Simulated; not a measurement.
Here is a calculation.

The input input.yaml:

```yaml
crystal:
  lattice:
    - [0.0, 2.31, 2.31]
    - [2.31, 0.0, 2.31]
    - [2.31, 2.31, 0.0]
  atoms:
    - { symbol: Hf, position: [0.5, 0.5, 0.5] }
    - { symbol: B, position: [0.0, 0.0, 0.0] }
hamiltonian:
  xc: pbe
  pseudopotentials: { kind: paw }
kpoints:
  mp_grid: { grid: [10, 10, 10] }
  band_path:
    path:
      - [[0.0, 0.0, 0.0], [0.5, 0.0, 0.5], [0.5, 0.25, 0.75], [0.375, 0.375, 0.75], [0.0, 0.0, 0.0], [0.5, 0.5, 0.5], [0.625, 0.25, 0.625], [0.5, 0.25, 0.75], [0.5, 0.5, 0.5], [0.375, 0.375, 0.75]]
      - [[0.625, 0.25, 0.625], [0.5, 0.0, 0.5]]
    npoints: 14
scf:
  occupations: { method: fermi_dirac, width: 0.05 }
  n_extra_bands: 6
output:
  forces: true
  stress: true
  eigenvalues: true
  fatbands: false
```

Potentials or basis: built-in PAW.

The run is started by

```console
$ dft run input.yaml --threads 2 --pin off --max-ram 5632MiB --backend cpu --events-out ev --progress --plain --runs-dir out
```

**Question.** What does it give for the pressure?

**Answer.** 29.6 GPa.

**Question.** Predict the band gap on the k mesh.

**Answer.** None (metal or under the smearing width).

Levels at the corners of the path, in eV from the Fermi level:
```csv
point,band 13,band 14,band 15,band 16,band 17,band 18
Γ,2.18,2.18,2.18,4.04,4.04,4.04
X,-1.11,-0.92,2.42,2.42,6.22,7.88
W,-1.32,-1.32,-1.27,5.53,5.53,7.89
K,-2.15,-1.19,0.30,3.14,6.84,8.00
Γ,2.18,2.18,2.18,4.04,4.04,4.04
L,-4.01,-1.38,-1.38,6.51,6.51,7.57
U,-2.15,-1.19,0.30,3.14,6.84,8.00
W,-1.32,-1.32,-1.27,5.53,5.53,7.89
L,-4.01,-1.38,-1.38,6.51,6.51,7.57
K,-2.15,-1.19,0.30,3.14,6.84,8.00
U,-2.15,-1.19,0.30,3.14,6.84,8.00
X,-1.11,-0.92,2.42,2.42,6.22,7.88
```

Caveat: the pressure on the cell as given is tens of GPa; spin-orbit coupling is left out, which moves the levels of the heavy elements.

Cost: the PBE band structure behind this (2 atoms in its input) needed 1.4 s on 2 threads of Arm Neoverse V2, with a peak memory of 0.29 GiB. The host was shared, so the time is rough. The program was a development build.
